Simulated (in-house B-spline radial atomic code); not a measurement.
# Cf⁴²⁺: excited configurations

Wanted: excitation energies of Cf⁴²⁺ as differences of total energies (ΔSCF).

The numbers are computed with in-house B-spline radial atomic code version 1 (Dirac-Hartree-Fock, average of configuration, Fermi nucleus, basis-set limit), except any that are marked as measured or tabulated.

## 1. What is computed

```
element       : californium (Z = 98)
charge        : +42
electrons     : 56
configuration : [Kr] 4d10 4f10
Hamiltonian   : Dirac-Coulomb
nucleus       : Fermi, rms radius 5.843 fm
```

The outer shells:

[Kr] 4d10 4f10
```
[Kr] core
4d [↑↓][↑↓][↑↓][↑↓][↑↓]
4f [↑↓][↑↓][↑↓][↑ ][↑ ][↑ ][↑ ]
```

The boxes draw the filling by Hund's rule, which heavy ions in jj coupling don't follow; these runs average over all states of the configuration.

Settings, as recorded:

```ini
Z = 98
electrons = 56.0
configuration = [Kr] 4d10 4f10
hamiltonian = dirac
method = hf
spin_polarised = False
nucleus = fermi
rms_radius = 5.843482606682491
mass_number = 251
atomic_mass = 251.079587171
speed_of_light = 137.035999084
```

This reference run was done before. Its total energy is -32053.581803 hartree, and its levels are (the highest eight at most):

| orbital | occupation | energy (eV) | <r> (bohr) |
| --- | --- | --- | --- |
| 3d5/2 | 6 | -5905.29 | 0.1294 |
| 4s1/2 | 2 | -3353.80 | 0.2823 |
| 4p1/2 | 2 | -3164.26 | 0.2788 |
| 4p3/2 | 4 | -2800.81 | 0.3113 |
| 4d3/2 | 4 | -2502.52 | 0.3026 |
| 4d5/2 | 6 | -2434.71 | 0.3119 |
| 4f5/2 | 4.28571 | -2061.73 | 0.2882 |
| 4f7/2 | 5.71429 | -2042.49 | 0.2924 |

## 2. [Kr] 4d10 4f9 6s1

Settings: those of step 1 with these lines changed.

```diff
@@ -2,3 +2,3 @@
 electrons = 56.0
-configuration = [Kr] 4d10 4f10
+configuration = [Kr] 4d10 4f9 6s1
 hamiltonian = dirac
```

The program writes no log. Results of the run, from its result record (rounded, main fields):

```text
{
  "status": "converged",
  "iterations": 8,
  "energy [hartree]": {"total": -32017.7821397, "kinetic": 40845.3243395, "nuclear": -80533.0684349, "coulomb": 8120.33878472, "exact_exchange": -450.376828962},
  "breit [hartree]": {"gaunt": 52.24159, "retardation": -5.426924, "frequency_dependence": -1.361181},
  "qed [hartree]": {"self_energy": 44.78104, "uehling": -12.37038, "wichmann_kroll": 0.7046289},
  "recoil [hartree]": 0.03919825,
  "total_with_corrections [hartree]": -31939.1741578,
  "orbitals [hartree, bohr; first row names the columns]": [
    ["name", "occ", "eps", "<r>"],
    ["1s1/2", 2.0, -5059.5818, 0.0124],
    ["2s1/2", 2.0, -1025.7885, 0.051132],
    ["2p1/2", 2.0, -992.6748, 0.041052],
    ["2p3/2", 4.0, -798.83076, 0.052088],
    ["3s1/2", 2.0, -312.17475, 0.13306],
    ["3p1/2", 2.0, -297.1267, 0.12458],
    ["3p3/2", 4.0, -250.94751, 0.14394],
    ["3d3/2", 4.0, -227.78577, 0.12374],
    ["3d5/2", 6.0, -218.82473, 0.12935],
    ["4s1/2", 2.0, -124.68431, 0.28146],
    ["4p1/2", 2.0, -117.70314, 0.27791],
    ["4p3/2", 4.0, -104.23382, 0.31011],
    ["4d3/2", 4.0, -93.273178, 0.30108],
    ["4d5/2", 6.0, -90.752787, 0.31028],
    ["4f5/2", 3.8571, -77.207314, 0.28604],
    ["4f7/2", 5.1429, -76.488583, 0.29017],
    ["6s1/2", 1.0, -39.433487, 0.82492]
  ],
  "sum_r [bohr^k]": {"-1": 822.0122, "1": 11.62535, "2": 3.866636},
  "energy_minus_base [hartree]": 35.7996638,
  "energy_minus_base_with_corrections [hartree]": 35.8362418
}
```

It took 0.68 s on 1 thread, shared host.

energy_minus_base is the energy less that of the reference run.

## 3. [Kr] 4d9 4f10 6p1

Settings: those of step 2 with these lines changed.

```diff
@@ -2,3 +2,3 @@
 electrons = 56.0
-configuration = [Kr] 4d10 4f9 6s1
+configuration = [Kr] 4d9 4f10 6p1
 hamiltonian = dirac
```

Result record:

```text
{
  "status": "converged",
  "iterations": 8,
  "energy [hartree]": {"total": -31999.4841352, "kinetic": 40818.9165856, "nuclear": -80486.9412391, "coulomb": 8117.25824677, "exact_exchange": -448.71772848},
  "breit [hartree]": {"gaunt": 52.17364, "retardation": -5.4178, "frequency_dependence": -1.363028},
  "qed [hartree]": {"self_energy": 44.7506, "uehling": -12.36176, "wichmann_kroll": 0.7041875},
  "recoil [hartree]": 0.0391499,
  "total_with_corrections [hartree]": -31920.9591447,
  "orbitals [hartree, bohr; first row names the columns]": [
    ["name", "occ", "eps", "<r>"],
    ["1s1/2", 2.0, -5059.964, 0.0124],
    ["2s1/2", 2.0, -1026.0411, 0.051127],
    ["2p1/2", 2.0, -992.97663, 0.041046],
    ["2p3/2", 4.0, -799.08383, 0.052078],
    ["3s1/2", 2.0, -312.12926, 0.13304],
    ["3p1/2", 2.0, -297.11854, 0.12455],
    ["3p3/2", 4.0, -250.91235, 0.14391],
    ["3d3/2", 4.0, -227.78336, 0.12385],
    ["3d5/2", 6.0, -218.80985, 0.12947],
    ["4s1/2", 2.0, -124.59159, 0.28159],
    ["4p1/2", 2.0, -117.60295, 0.27799],
    ["4p3/2", 4.0, -104.15254, 0.31024],
    ["4d3/2", 3.6, -93.305803, 0.30106],
    ["4d5/2", 5.4, -90.791069, 0.31023],
    ["4f5/2", 4.2857, -77.116303, 0.28632],
    ["4f7/2", 5.7143, -76.400294, 0.29046],
    ["6p1/2", 0.33333, -37.836046, 0.83826],
    ["6p3/2", 0.66667, -35.477939, 0.89498]
  ],
  "sum_r [bohr^k]": {"-1": 821.5413, "1": 11.66264, "2": 3.956872},
  "energy_minus_base [hartree]": 54.0976682,
  "energy_minus_base_with_corrections [hartree]": 54.0512549
}
```

It took 0.82 s on 1 thread, shared host.

Radial density 4πr²n(r) and radial functions P(r) = rR(r):

| r (bohr) | 4πr²n | 4d5/2 | 4f7/2 | 6p3/2 |
| --- | --- | --- | --- | --- |
| 0.00129 | 43.88 | 0.0001 | 0.0000 | 0.0056 |
| 0.00195 | 69.01 | 0.0003 | 0.0000 | 0.0118 |
| 0.00294 | 101.2 | 0.0010 | 0.0000 | 0.0241 |
| 0.00442 | 134.3 | 0.0032 | 0.0000 | 0.0478 |
| 0.00667 | 155.8 | 0.0098 | 0.0001 | 0.0918 |
| 0.0100 | 153.0 | 0.0287 | 0.0005 | 0.1641 |
| 0.0151 | 137.5 | 0.0812 | 0.0024 | 0.2682 |
| 0.0228 | 150.8 | 0.2117 | 0.0103 | 0.3696 |
| 0.0344 | 188.8 | 0.4863 | 0.0403 | 0.3631 |
| 0.0518 | 172.4 | 0.9200 | 0.1398 | 0.1014 |
| 0.0781 | 159.6 | 1.2678 | 0.4138 | -0.3682 |
| 0.118 | 182.3 | 0.8592 | 0.9808 | -0.4622 |
| 0.177 | 114.5 | -0.6404 | 1.6960 | 0.2934 |
| 0.267 | 119.6 | -1.9800 | 1.9613 | 0.6196 |
| 0.403 | 53.56 | -1.5271 | 1.2930 | -0.6598 |
| 0.607 | 3.440 | -0.3992 | 0.3812 | -0.3222 |
| 0.915 | 1.913 | -0.0244 | 0.0324 | 1.3653 |
| 1.38 | 0.2182 | -0.0002 | 0.0004 | 0.5084 |
| 2.08 | 0.0002187 | 0.0000 | 0.0000 | 0.0169 |
| 3.13 | 6.723e-10 | 0.0000 | 0.0000 | 0.0000 |

Clear maxima of the radial density (full grid of the record): 0.0082, 0.042, 0.12, 0.27, 0.92 bohr.

## 4. [Kr] 4d10 4f9 8f1

Settings: those of step 3 with these lines changed.

```diff
@@ -2,3 +2,3 @@
 electrons = 56.0
-configuration = [Kr] 4d9 4f10 6p1
+configuration = [Kr] 4d10 4f9 8f1
 hamiltonian = dirac
```

Result record:

```text
{
  "status": "converged",
  "iterations": 8,
  "energy [hartree]": {"total": -31994.3361959, "kinetic": 40813.1264026, "nuclear": -80438.2149782, "coulomb": 8080.84749436, "exact_exchange": -450.095114721},
  "breit [hartree]": {"gaunt": 52.20898, "retardation": -5.422943, "frequency_dependence": -1.361828},
  "qed [hartree]": {"self_energy": 44.74715, "uehling": -12.36071, "wichmann_kroll": 0.7041167},
  "recoil [hartree]": 0.03914968,
  "total_with_corrections [hartree]": -31915.7822774,
  "orbitals [hartree, bohr; first row names the columns]": [
    ["name", "occ", "eps", "<r>"],
    ["1s1/2", 2.0, -5060.4315, 0.0124],
    ["2s1/2", 2.0, -1026.5604, 0.051131],
    ["2p1/2", 2.0, -993.47045, 0.041051],
    ["2p3/2", 4.0, -799.6112, 0.052087],
    ["3s1/2", 2.0, -312.88838, 0.13306],
    ["3p1/2", 2.0, -297.8564, 0.12457],
    ["3p3/2", 4.0, -251.6693, 0.14393],
    ["3d3/2", 4.0, -228.51809, 0.12373],
    ["3d5/2", 6.0, -219.55437, 0.12934],
    ["4s1/2", 2.0, -125.34554, 0.28144],
    ["4p1/2", 2.0, -118.38044, 0.27784],
    ["4p3/2", 4.0, -104.90097, 0.30998],
    ["4d3/2", 4.0, -93.946976, 0.30093],
    ["4d5/2", 6.0, -91.423543, 0.31012],
    ["4f5/2", 3.8571, -77.886785, 0.28583],
    ["4f7/2", 5.1429, -77.16683, 0.28995],
    ["8f5/2", 0.42857, -16.016169, 1.8759],
    ["8f7/2", 0.57143, -15.962478, 1.8828]
  ],
  "sum_r [bohr^k]": {"-1": 821.0441, "1": 12.67588, "2": 7.086753},
  "energy_minus_base [hartree]": 59.2456075,
  "energy_minus_base_with_corrections [hartree]": 59.2281221
}
```

Wall time 0.8 s (1 thread, shared host).

## 5. [Kr] 4d9 4f10 6f1

Settings: those of step 4 with these lines changed.

```diff
@@ -2,3 +2,3 @@
 electrons = 56.0
-configuration = [Kr] 4d10 4f9 8f1
+configuration = [Kr] 4d9 4f10 6f1
 hamiltonian = dirac
```

Result record:

```text
{
  "status": "converged",
  "iterations": 8,
  "energy [hartree]": {"total": -31992.7036669, "kinetic": 40808.3872003, "nuclear": -80465.185, "coulomb": 8112.73785838, "exact_exchange": -448.643725587},
  "breit [hartree]": {"gaunt": 52.13955, "retardation": -5.413022, "frequency_dependence": -1.361147},
  "qed [hartree]": {"self_energy": 44.74487, "uehling": -12.36114, "wichmann_kroll": 0.7041405},
  "recoil [hartree]": 0.03913869,
  "total_with_corrections [hartree]": -31914.2112722,
  "orbitals [hartree, bohr; first row names the columns]": [
    ["name", "occ", "eps", "<r>"],
    ["1s1/2", 2.0, -5060.161, 0.0124],
    ["2s1/2", 2.0, -1026.1613, 0.051125],
    ["2p1/2", 2.0, -993.10976, 0.041045],
    ["2p3/2", 4.0, -799.20017, 0.052077],
    ["3s1/2", 2.0, -312.19518, 0.13304],
    ["3p1/2", 2.0, -297.18554, 0.12454],
    ["3p3/2", 4.0, -250.97689, 0.14391],
    ["3d3/2", 4.0, -227.85618, 0.12384],
    ["3d5/2", 6.0, -218.88095, 0.12947],
    ["4s1/2", 2.0, -124.65498, 0.28161],
    ["4p1/2", 2.0, -117.66484, 0.27802],
    ["4p3/2", 4.0, -104.21662, 0.31028],
    ["4d3/2", 3.6, -93.375539, 0.30107],
    ["4d5/2", 5.4, -90.861055, 0.31025],
    ["4f5/2", 4.2857, -77.186368, 0.28632],
    ["4f7/2", 5.7143, -76.470648, 0.29045],
    ["6f5/2", 0.42857, -29.560712, 0.95401],
    ["6f7/2", 0.57143, -29.425941, 0.95913]
  ],
  "sum_r [bohr^k]": {"-1": 821.3193, "1": 11.74381, "2": 4.137793},
  "energy_minus_base [hartree]": 60.8781365,
  "energy_minus_base_with_corrections [hartree]": 60.7991273
}
```

It took 0.78 s on 1 thread, shared host.

## 6. [Kr] 4d10 4f9 5g1

Settings: those of step 5 with these lines changed.

```diff
@@ -2,3 +2,3 @@
 electrons = 56.0
-configuration = [Kr] 4d9 4f10 6f1
+configuration = [Kr] 4d10 4f9 5g1
 hamiltonian = dirac
```

Result record:

```text
{
  "status": "converged",
  "iterations": 8,
  "energy [hartree]": {"total": -32016.938134, "kinetic": 40835.571243, "nuclear": -80543.7967764, "coulomb": 8141.79921137, "exact_exchange": -450.511811997},
  "breit [hartree]": {"gaunt": 52.20762, "retardation": -5.423078, "frequency_dependence": -1.361765},
  "qed [hartree]": {"self_energy": 44.74695, "uehling": -12.36069, "wichmann_kroll": 0.7041157},
  "recoil [hartree]": 0.03917165,
  "total_with_corrections [hartree]": -31938.3858118,
  "orbitals [hartree, bohr; first row names the columns]": [
    ["name", "occ", "eps", "<r>"],
    ["1s1/2", 2.0, -5059.3536, 0.0124],
    ["2s1/2", 2.0, -1025.479, 0.051131],
    ["2p1/2", 2.0, -992.39016, 0.041051],
    ["2p3/2", 4.0, -798.52931, 0.052086],
    ["3s1/2", 2.0, -311.78279, 0.13305],
    ["3p1/2", 2.0, -296.75346, 0.12456],
    ["3p3/2", 4.0, -250.55929, 0.14392],
    ["3d3/2", 4.0, -227.41503, 0.12372],
    ["3d5/2", 6.0, -218.44939, 0.12933],
    ["4s1/2", 2.0, -124.22479, 0.28153],
    ["4p1/2", 2.0, -117.26135, 0.27793],
    ["4p3/2", 4.0, -103.79462, 0.31018],
    ["4d3/2", 4.0, -92.843028, 0.30118],
    ["4d5/2", 6.0, -90.323566, 0.3104],
    ["4f5/2", 3.8571, -76.78473, 0.2862],
    ["4f7/2", 5.1429, -76.065846, 0.29034],
    ["5g7/2", 0.44444, -38.616256, 0.58302],
    ["5g9/2", 0.55556, -38.572777, 0.58455]
  ],
  "sum_r [bohr^k]": {"-1": 822.1215, "1": 11.387, "2": 3.488271},
  "energy_minus_base [hartree]": 36.6436695,
  "energy_minus_base_with_corrections [hartree]": 36.6245877
}
```

It took 0.83 s on 1 thread, shared host.

## 7. The excitation energies

| net move | configuration | energy above the reference (eV) | with Breit, QED, recoil (eV) | largest <r> (bohr) |
| --- | --- | --- | --- | --- |
| 4f → 6s | [Kr] 4d10 4f9 6s1 | 974.16 | 975.15 | 0.825 |
| 4f → 5g | [Kr] 4d10 4f9 5g1 | 997.13 | 996.61 | 0.585 |
| 4d → 6p | [Kr] 4d9 4f10 6p1 | 1472.07 | 1470.81 | 0.895 |
| 4f → 8f | [Kr] 4d10 4f9 8f1 | 1612.16 | 1611.68 | 1.88 |
| 4d → 6f | [Kr] 4d9 4f10 6f1 | 1656.58 | 1654.43 | 0.959 |

Quantum defects of the promoted electron, δ = n − ζ/√(−2ε) with ζ = 43 and ε its orbital energy in hartree:

| promotion | δ |
| --- | --- |
| 4f → 6s | 1.158 |
| 4f → 5g | 0.106 |
| 4d → 6p | 0.951 |
| 4f → 8f | 0.395 |
| 4d → 6f | 0.400 |

At the bottom stands 4f → 6s (974.16 eV), at the top 4d → 6f (1656.58 eV). Two partly filled shells share a symmetry and can mix in the average, which may lower the energy, for: 4f → 8f; 4d → 6f. These are averages over configurations, without correlation, not spectroscopic levels.
